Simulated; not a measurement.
**AlN: a line through an energy map**

Aim: follow the energy of AlN (P6_3mc, No. 186; 8 atoms in the cell) along one coordinate, opening across the cut, with the other held at slide along 0 a1 + a2 (3.114 Å) = 0.417.

Program: an electronic-structure code. Level of theory: DFT PBEsol, scalar-relativistic, plane waves, PAW. These are calculated values, not measurements.

13 further runs of the same task are left out: 13 set aside as unsound or not needed.

### Step 1. The system as given

Symmetry: P6_3mc, No. 186, hexagonal system. The conventional cell has a = 3.114 Å, b = 3.114 Å, c = 4.984 Å, α = 90.00°, β = 90.00°, γ = 120.00°. Al (site symmetry 3m) is surrounded by 4 N at 1.89 to 1.90 Å. N (site symmetry 3m) has 4 Al at 1.89 to 1.90 Å as nearest neighbours.

Structure file:

```xyz
4
Lattice="3.1138 0.0000 0.0000 -1.5569 2.6966 0.0000 0.0000 0.0000 4.9836" Properties=species:S:1:pos:R:3 pbc="T T T"
Al    0.0000    1.7977    0.0075
Al    1.5569    0.8989    2.4993
N     0.0000    1.7977    1.9112
N     1.5569    0.8989    4.4030
```

It is the result of an earlier relaxation at this level (volume 10.46 Å³/atom; gap on the mesh: 4.10 eV).

### Step 2. Plan of the line

Rigid slide and opening across a plane, one cut a cell; the plane is (0 0 1) of the conventional cell, and the faces at the cut hold Al and N.

The axes are (1) slide along 0 a1 + a2 (3.114 Å): 12 values from 0.000 to 0.917, periodic; (2) opening across the cut: 7 values from −0.3 to 3.2 Å.

Nothing else is relaxed (rigid halves). Energies count from the perfect crystal. Points are written as (first, second).

### Step 3. The run at (0.417, −0.3 Å)

Input file input.yaml:

```yaml
crystal:
  lattice:
    - [-3.1137929129, 0.0, 0.0]
    - [-1.5568964565, -2.6966237647, 0.0]
    - [-0.6487068569, -1.1235932353, 9.6671109118]
  atoms:
    - { symbol: Al, position: [0.3333333333, -0.0552378671, 0.932570881] }
    - { symbol: Al, position: [0.3333333333, 0.1595606864, 0.4170543527] }
    - { symbol: Al, position: [0.6666666667, 0.6002932964, 0.1592960885] }
    - { symbol: Al, position: [0.6666666667, 0.385494743, 0.6748126168] }
    - { symbol: "N", position: [0.3333333333, 0.2923074268, 0.0984621756] }
    - { symbol: "N", position: [0.3333333333, 0.0775088734, 0.6139787039] }
    - { symbol: "N", position: [0.6666666667, 0.5182414834, 0.3562204398] }
    - { symbol: "N", position: [0.6666666667, 0.30344293, 0.8717369681] }
basis:
  ecutwfc: 520.0
kpoints:
  mp_grid: { grid: [8, 8, 3] }
hamiltonian:
  xc: pbesol
scf:
  occupations: { method: gaussian, width: 0.05 }
output:
  forces: true
  stress: true
  eigenvalues: true
```

Run with:

```console
$ dft run input.yaml --threads 2 --pin off --max-ram 4096MiB --backend cpu --events-out ev --progress --plain --runs-dir out
```

Log (excerpt; [...] marks lines left out):

```text
Warning: RAYON_NUM_THREADS=2 ignored (pool sized by the plan → 2); use --threads N
[...]
Pseudopotentials: kind: paw
Pseudopotential: Al, paw, valence charge 3, recommended cutoff 420 eV (normal), Al.paw
Pseudopotential: N, paw, valence charge 5, recommended cutoff 420 eV (normal), N.paw
Functional definition: PBEsol
[...]
Crystal: 8 atoms, lattice volume = 81.172 Å³
Basis set: ecut = 520 eV, 2181 PW (Γ), exchange–correlation on 48×48×150 points (8 copies of the dense FFT grid, shifted against one another)
Bands: 24, of which v1, the nominal top of the filled ones, is band 16 counted from 1 (15 counted from 0)
Symmetry: 1 space group operations
Space group: P1 (ITA 1), of the structure as read, at distance tolerance 4.3e-5 Å
k-points: 98 of 192 (time reversal used)
[...]
SCF iter   1: F=—  HF=-3621.858103 eV  |F-HF|=—  |Δ(HF+E_count)|=         —  Δρ=1.08e-2  dr2=1.32e-1  ethr=1.77e-3  ⟨swp⟩=6.8  Hψ=13605  notcnv=0  defer=47
[...]
SCF iter   7: F=-3621.821457 eV  HF=-3621.821457 eV  |F-HF|=4.73e-9  |Δ(HF+E_count)|=   1.33e-8  Δρ=4.40e-6  dr2=1.10e-8  ethr=3.13e-10  ⟨swp⟩=9.4  Hψ=10003  notcnv=0
[...]
SCF converged after 7 iterations
Free energy (F): -3621.821457 eV
[...]
E sigma→0 (E₀):  -3621.821457 eV
Fermi energy:    9.354788 eV
[...]
--- Forces (eV/Å), atoms counted from 1 ---
  atom   1  Al     0.60092770    -1.18799418    -2.56520352
  atom   2  Al     0.00667816     0.01133120     0.23400020
  atom   3  Al    -0.77728764     0.78159563     3.33292613
  atom   4  Al    -0.12802247     0.02037749     0.12710737
  atom   5  N      1.47592608     0.06604730     1.30668336
  atom   6  N     -0.04175138     0.02255100    -0.31160362
  atom   7  N      0.09703999    -0.03546620    -0.28012407
  atom   8  N     -1.23350403     0.32155697    -1.84376873
[...]
--- Stress (GPa, compression-positive) ---
        0.442369      -5.760948       4.642440
       -5.760930      -8.333837       2.642745
        4.642437       2.642724      20.122829
  P = ⅓ Tr σ = 4.0771 GPa (40.771 kbar)
--- Band table (eV; the first three rows and the last of 98) ---
  k-point 0: bands = ["-8.2352", "-6.9813", "-6.5975", "-5.2970", "1.3718", "4.1474", "4.5347", "5.5987", "6.1542", "6.7997", "6.8379", "7.0473", "7.1333", "7.3427", "7.3836", "8.3129", "10.8042", "12.8986", "13.9901", "14.3158", "16.7441", "17.1754", "17.7046"]
[...]
```

Run time: 5.3 s. Hardware: 2 threads of Intel Xeon 6975P-C (Granite Rapids), shared host; peak memory 0.52 GiB.

On the map this point reads 3877 mJ/m².

### Step 4. The run at (0.417, 0.0 Å)

Input file input.yaml:

```yaml
crystal:
  lattice:
    - [-3.1137929129, 0.0, 0.0]
    - [-1.5568964565, -2.6966237647, 0.0]
    - [-0.6487068569, -1.1235932353, 9.9671109118]
  atoms:
    - { symbol: Al, position: [0.3333333333, -0.0435422653, 0.9045014367] }
    - { symbol: Al, position: [0.3333333333, 0.164791068, 0.4045014367] }
    - { symbol: Al, position: [0.6666666667, 0.602291068, 0.1545014367] }
    - { symbol: Al, position: [0.6666666667, 0.3939577347, 0.6545014367] }
    - { symbol: "N", position: [0.3333333333, 0.2935422653, 0.0954985633] }
    - { symbol: "N", position: [0.3333333333, 0.085208932, 0.5954985633] }
    - { symbol: "N", position: [0.6666666667, 0.522708932, 0.3454985633] }
    - { symbol: "N", position: [0.6666666667, 0.3143755986, 0.8454985633] }
basis:
  ecutwfc: 520.0
kpoints:
  mp_grid: { grid: [8, 8, 3] }
hamiltonian:
  xc: pbesol
scf:
  occupations: { method: gaussian, width: 0.05 }
output:
  forces: true
  stress: true
  eigenvalues: true
```

Run with:

```console
$ dft run input.yaml --threads 2 --pin off --max-ram 4096MiB --backend cpu --events-out ev --progress --plain --runs-dir out
```

Log (excerpt; [...] marks lines left out):

```text
[...]
SCF converged after 6 iterations
Free energy (F): -3622.535808 eV
[...]
E sigma→0 (E₀):  -3622.535808 eV
Fermi energy:    9.067446 eV
[...]
--- Forces (eV/Å), atoms counted from 1 ---
  atom   1  Al     0.07328423    -0.81611297    -0.05222958
  atom   2  Al     0.00445875     0.00907816    -0.09368689
  atom   3  Al    -0.35301455     0.32986159     1.16262115
  atom   4  Al    -0.08133575     0.01533005    -0.13356932
  atom   5  N      0.93770457     0.27903011    -0.41583736
  atom   6  N     -0.02393181     0.01396878     0.03211149
  atom   7  N      0.06929884    -0.01387598     0.06977215
  atom   8  N     -0.62646801     0.18271472    -0.56924591
[...]
--- Stress (GPa, compression-positive) ---
       -1.638743      -3.698936       3.716098
       -3.698921      -7.258637       2.093455
        3.716091       2.093446       5.073487
  P = ⅓ Tr σ = -1.2746 GPa (-12.746 kbar)
--- Band table (eV; the first three rows and the last of 98) ---
  k-point 0: bands = ["-8.0492", "-7.1603", "-7.1151", "-5.8288", "1.0907", "3.6878", "4.0376", "6.1682", "6.2754", "6.3242", "6.4967", "6.6103", "6.6873", "6.8080", "6.8775", "7.4987", "10.6362", "12.8435", "13.4107", "13.7625", "16.6725", "17.3481", "17.5341"]
[...]
```

It took 5.5 s on 2 threads of Intel Xeon 6975P-C (Granite Rapids), shared host; peak memory 0.5 GiB.

On the map this point reads 2514 mJ/m².

### Step 5. The run at (0.417, 0.3 Å)

Input file input.yaml:

```yaml
crystal:
  lattice:
    - [-3.1137929129, 0.0, 0.0]
    - [-1.5568964565, -2.6966237647, 0.0]
    - [-0.6487068569, -1.1235932353, 10.2671109118]
  atoms:
    - { symbol: Al, position: [0.3333333333, -0.0325301431, 0.8780723435] }
    - { symbol: Al, position: [0.3333333333, 0.1697157913, 0.392682101] }
    - { symbol: Al, position: [0.6666666667, 0.6041720918, 0.1499869797] }
    - { symbol: Al, position: [0.6666666667, 0.4019261574, 0.6353772222] }
    - { symbol: "N", position: [0.3333333333, 0.294704941, 0.0927081416] }
    - { symbol: "N", position: [0.3333333333, 0.0924590066, 0.5780983842] }
    - { symbol: "N", position: [0.6666666667, 0.5269153071, 0.3354032629] }
    - { symbol: "N", position: [0.6666666667, 0.3246693727, 0.8207935055] }
basis:
  ecutwfc: 520.0
kpoints:
  mp_grid: { grid: [8, 8, 3] }
hamiltonian:
  xc: pbesol
scf:
  occupations: { method: gaussian, width: 0.05 }
output:
  forces: true
  stress: true
  eigenvalues: true
```

Run with:

```console
$ dft run input.yaml --threads 2 --pin off --max-ram 4096MiB --backend cpu --events-out ev --progress --plain --runs-dir out
```

Log (excerpt; [...] marks lines left out):

```text
Warning: RAYON_NUM_THREADS=2 ignored (pool sized by the plan → 2); use --threads N
[...]
[... 4 set-up lines as earlier in the session ...]
[...]
Crystal: 8 atoms, lattice volume = 86.210 Å³
Basis set: ecut = 520 eV, 2317 PW (Γ), exchange–correlation on 48×48×160 points (8 copies of the dense FFT grid, shifted against one another)
Bands: 24, of which v1, the nominal top of the filled ones, is band 16 counted from 1 (15 counted from 0)
[... 1 set-up line as earlier in the session ...]
Space group: P1 (ITA 1), of the structure as read, at distance tolerance 4.4e-5 Å
k-points: 98 of 192 (time reversal used)
[...]
SCF converged after 7 iterations
Free energy (F): -3622.472581 eV
[...]
E sigma→0 (E₀):  -3622.472581 eV
Fermi energy:    8.569133 eV
[...]
--- Forces (eV/Å), atoms counted from 1 ---
  atom   1  Al    -0.06468363    -0.52919610     0.91976179
  atom   2  Al     0.00346593     0.00712124    -0.46137107
  atom   3  Al    -0.17455128     0.14133430    -0.21310571
  atom   4  Al    -0.05178383     0.01083784    -0.47562845
  atom   5  N      0.60113289     0.25494596    -0.82977385
  atom   6  N     -0.01460200     0.00941690     0.40813827
  atom   7  N      0.04887139    -0.00234849     0.46058619
  atom   8  N     -0.34784980     0.10788882     0.19138151
[...]
--- Stress (GPa, compression-positive) ---
       -2.113035      -2.339549       2.809759
       -2.339539      -5.782442       1.530494
        2.809753       1.530492      -2.857040
  P = ⅓ Tr σ = -3.5842 GPa (-35.842 kbar)
--- Band table (eV; the first three rows and the last of 98) ---
[... band rows left out ...]
[...]
```

Wall time 5.7 s (2 threads of Intel Xeon 6975P-C (Granite Rapids), shared host); peak memory 0.51 GiB.

That is 2635 mJ/m² from the zero.

### Step 6. The run at (0.417, 0.7 Å)

Input file input.yaml:

```yaml
crystal:
  lattice:
    - [-3.1137929129, 0.0, 0.0]
    - [-1.5568964565, -2.6966237647, 0.0]
    - [-0.6487068569, -1.1235932353, 10.6671109118]
  atoms:
    - { symbol: Al, position: [0.3333333333, -0.0188108341, 0.845146002] }
    - { symbol: Al, position: [0.3333333333, 0.1758511936, 0.3779571354] }
    - { symbol: Al, position: [0.6666666667, 0.6065155408, 0.1443627022] }
    - { symbol: Al, position: [0.6666666667, 0.411853513, 0.6115515687] }
    - { symbol: "N", position: [0.3333333333, 0.2961534454, 0.0892317311] }
    - { symbol: "N", position: [0.3333333333, 0.1014914177, 0.5564205976] }
    - { symbol: "N", position: [0.6666666667, 0.5321557649, 0.3228261643] }
    - { symbol: "N", position: [0.6666666667, 0.3374937371, 0.7900150309] }
basis:
  ecutwfc: 520.0
kpoints:
  mp_grid: { grid: [8, 8, 3] }
hamiltonian:
  xc: pbesol
scf:
  occupations: { method: gaussian, width: 0.05 }
output:
  forces: true
  stress: true
  eigenvalues: true
```

Run with:

```console
$ dft run input.yaml --threads 2 --pin off --max-ram 4096MiB --backend cpu --events-out ev --progress --plain --runs-dir out
```

Log (excerpt; [...] marks lines left out):

```text
[...]
SCF converged after 6 iterations
Free energy (F): -3621.938481 eV
[...]
E sigma→0 (E₀):  -3621.938481 eV
Fermi energy:    8.150403 eV
[...]
--- Forces (eV/Å), atoms counted from 1 ---
  atom   1  Al    -0.07518573    -0.29201767     1.10899093
  atom   2  Al     0.00260169     0.00504476    -0.89911946
  atom   3  Al    -0.07725652     0.04491180    -1.37436373
  atom   4  Al    -0.02909889     0.00667786    -0.89601697
  atom   5  N      0.33933637     0.16645036    -0.48975983
  atom   6  N     -0.00843769     0.00636190     0.84112877
  atom   7  N      0.02974779     0.00438224     0.92633667
  atom   8  N     -0.18170184     0.05819243     0.78265695
[...]
--- Stress (GPa, compression-positive) ---
       -1.890682      -1.286310       1.865858
       -1.286306      -4.057378       0.946146
        1.865858       0.946145      -7.191759
  P = ⅓ Tr σ = -4.3799 GPa (-43.799 kbar)
--- Band table (eV; the first three rows and the last of 98) ---
  k-point 0: bands = ["-9.3451", "-8.3215", "-7.4213", "-5.9103", "0.1302", "2.3800", "3.5089", "4.5093", "4.5262", "5.3074", "5.3096", "6.0923", "6.0958", "6.4135", "7.2635", "7.3245", "8.9747", "11.8198", "12.1603", "13.0333", "14.5884", "16.1878", "16.4457"]
[...]
```

It took 5.5 s on 2 threads of Intel Xeon 6975P-C (Granite Rapids), shared host; peak memory 0.54 GiB.

Energy on the map's scale: 3654 mJ/m².

(Part 1 of 2 ends here.)
